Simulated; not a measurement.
**ZnSe (F-43m): projected density of states in Python**

The task is a projected density of states, for ZnSe (F-43m).

All numbers are computed with an electronic-structure code through its Python package. Level of theory: DFT PBE, plane waves, PAW.

**What was measured.**

“Alloy Disordering Effects on the Thermal Conductivity and Energy Gap Temperature Dependence of Cd1−xZnxSe Ternary Crystals Grown by the Bridgman Method”, 2023, pmc:10253836 reports, for a bulk crystal of ZnSe at 300 K: band gap 2.695 ± 0.003 eV (an exciton energy, a little under the gap).

The runs below are set against these values where they give the same quantity.

### 1 The system

It takes space group F-43m (No. 216, cubic). Conventional cell: a = 5.668 Å, b = 5.668 Å, c = 5.668 Å, α = 90.00°, β = 90.00°, γ = 90.00°. Zn (site symmetry -43m) is surrounded by 4 Se at 2.45 Å. Se (site symmetry -43m) has 4 Zn at 2.45 Å as nearest neighbours.

The script holds or builds the structure itself.

### 2 The script

znse_pdos.py reads:

```python
# -*- coding: utf-8 -*-
'''Which atoms and shells make the states of ZnSe.'''

import dft as az
import matplotlib.pyplot as plt
import numpy as np

SMEARING = 'fixed'
FUNCTIONAL = 'PBE'
N_EMPTY = 10


def main():
    system = (
        az.Lattice.of((0.0, 2.8338, 2.8338), (2.8338, 0.0, 2.8338), (2.8338, 2.8338, 0.0))
        .atom('Zn', (0.0, 0.0, 0.0))
        .atom('Se', (0.25, 0.25, 0.25))
    )

    calculation = (
        system.calculation()
        .occupations(SMEARING)
        .basis(18 * az.Ha)
        .functional(FUNCTIONAL)
        .kpoints(6)
        .scf(extra_bands=N_EMPTY)
        .density_of_states(projected=True, method='smearing', broadening_width=0.15, energy_step=0.1)
    )
    out = calculation.run(threads=1, pin='off')
    r = out.report

    dos = out.density_of_states()
    energy = np.asarray(dos.energies_ev) - dos.fermi_ev
    curves = {}
    for site in out.projected_density_of_states().sites:
        for shell in site.shells:
            weight = sum(np.sum(curve.g_bin_mean_per_ev, axis=0) for curve in shell.curves)
            name = f'{site.species} {shell.label}'
            curves[name] = curves.get(name, 0) + weight

    window = (energy > -8) & (energy < 4)
    fig, ax = plt.subplots(figsize=(5.5, 3.5))
    for name, g in curves.items():
        if g[window].max() > 0.05:
            ax.plot(energy[window], g[window], label=name, lw=1)
            print(f'{name:8s} peak {g[window].max():7.3f} states/eV at {energy[window][g[window].argmax()]:6.2f} eV')
    ax.set(xlabel='E - E_F (eV)', ylabel='states/eV')
    ax.legend(fontsize=7)
    fig.tight_layout()
    fig.savefig('pdos.png', dpi=100)


if __name__ == '__main__':
    main()
```

### 3 The input behind the calls

The package turns the script's settings into the engine's input:

```yaml
crystal:
  lattice:
    - [0.0, 2.8338, 2.8338]
    - [2.8338, 0.0, 2.8338]
    - [2.8338, 2.8338, 0.0]
  atoms:
    - { symbol: Zn, position: [0.0, 0.0, 0.0] }
    - { symbol: Se, position: [0.25, 0.25, 0.25] }
basis:
  ecutwfc: 489.804952427784
kpoints:
  mp_grid:
    grid: [6, 6, 6]
hamiltonian:
  xc: pbe
scf:
  n_extra_bands: 10
  occupations:
    method: fixed
output:
  dos:
    de: 0.1
    method:
      smearing:
        sigma: 0.15
    projected: true
```

### 4 Running it

Command:

```sh
> python znse_pdos.py
```

The log of the run:

```text
Zn 4S    peak   1.131 states/eV at   3.70 eV
Zn 3D    peak  16.787 states/eV at  -6.20 eV
Se 4S    peak   0.131 states/eV at   3.70 eV
Se 4P    peak   2.743 states/eV at  -1.90 eV
```

Run time: 3.2 s. Hardware: 1 thread of Arm Neoverse V2, shared host; peak memory 0.4 GiB.

### 5 The run's own record

From the engine's report, whether the script printed it or not:

```
                                                                  item        value
                                                     SCF cycles in all            6
                                                       k-points solved           16
                                                           plane waves         1139
                                                                 bands           24
                                                     valence electrons           28
                                                      free energy (eV)  -8789.52358
                                                      Fermi level (eV)        6.781
lowest empty less highest filled level on the mesh, by band count (eV)        1.288
```

### 6 Density of states

From dos.tsv among the run's results, states per cell in windows of 2 eV from the Fermi level (on a coarse mesh the curve is spiky, and it ends where the bands solved end):

```csv
from,to,states
-10,-8,0.00
-8,-6,8.78
-6,-4,2.64
-4,-2,1.68
-2,0,2.88
0,2,0.03
2,4,1.46
4,6,2.11
6,8,2.72
```

### 7 What came out

| quantity | value |
| --- | --- |
| free energy | -8789.5236 eV (-4394.7618 eV/atom) |
| gap on the mesh | 1.29 eV |

**Reading.** On the mesh the gap is 1.29 eV; the true edges may lie between its points. A measured gap of ZnSe is 2.695 eV (an exciton energy, a little under the gap; 300 K; “Alloy Disordering Effects on the Thermal Conductivity and Energy Gap Temperature Dependence of Cd1−xZnxSe Ternary Crystals Grown by the Bridgman Method”, 2023, pmc:10253836); the calculated 1.29 eV misses it by -52.2 %. So large a miss can be the level of theory's own, or it may mean another phase, state or a wrong row. Semilocal functionals underestimate gaps, which is the main cause of such a shortfall; excitons and temperature, left out, lower measured gaps and so can't explain it. Notes:
- Peaks are the largest values inside the energy window taken; deeper bands lie outside it.
- The crystal has a gap of about 1.29 eV on the mesh; density of states inside it is the tail of the broadening.
- Curves are summed over the cell's atoms. Only shells that the potentials hold have channels, so projections don't add up to the total, least of all where a shell is missing (p of most metals); heights and places of peaks move with the mesh.
- The density of states is complete only as far up as bands were computed.
